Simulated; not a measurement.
# Pt in [Xe] 4f14 5d9 6s1: an all-electron calculation

Aim: the levels, the sizes of the orbitals and the parts of the energy of neutral platinum.

Program: a radial shooting solver on a logarithmic mesh, Libxc functionals. Level of theory: scalar-relativistic Kohn-Sham, exchange-only B88, spin-unpolarised, spherical densities, finite nucleus. These are calculated values, not measurements, unless marked.

## 1. What is computed

| Quantity | Value |
| --- | --- |
| element | platinum (Z = 78) |
| charge | 0 |
| electrons | 78 |
| configuration | [Xe] 4f14 5d9 6s1 |
| nuclear rms radius | 5.427 fm |

The outer shells:

Pt
```
[Xe] core
4f [↑↓][↑↓][↑↓][↑↓][↑↓][↑↓][↑↓]
5d [↑↓][↑↓][↑↓][↑↓][↑ ]
6s [↑ ]
```

## 2. Self-consistent calculation

The run's settings:

```text
Z 78
configuration [Xe] 4f14 5d9 6s1 6p0 7s0 5f0 6d0
relativity scalar-relativistic
functional b88,
spin unpolarised
nucleus finite rms 5.427 fm
c 137.035999084
```

Started as:

```console
python run_ks.py task.json out
```

This one command runs every case of the session in turn.

Q: Predict the outcome of this run.

As calculated:

```
                        quantity                value
                    total energy  -18406.4462 hartree
exchange-correlation share of it               1.91 %
                            −T/E               1.1150
          highest occupied level        6s, -4.979 eV
    most extended occupied level  6s, <r> = 2.99 bohr
 radius at density 0.001 e/bohr³            4.40 bohr
    maxima of the radial density                    4
         ionisation energy, NIST      8.959 (exp.) eV
```

What this shows: 6 principal shells are occupied and 4 maxima appear in the radial density; where shells overlap, one shows as a shoulder or not at all. −T/E is 1.115: with relativity the kinetic term as defined here no longer equals −E. Minus the highest eigenvalue, 4.979 eV, is 56 % of the tabulated ionisation energy (8.959 eV); the potential of a semilocal functional falls off too fast, so its top eigenvalue is too shallow. Spin polarisation and multiplet splitting are left out. Spin-orbit splitting is averaged out at the scalar-relativistic level.

**Sources of the measured values.**

From NIST: ionisation energy of Pt 8.95883 eV.

Timing: the run behind this took 0.23 s of wall time on one thread of Arm Neoverse N1. The host was shared with other jobs, which can slow a run.
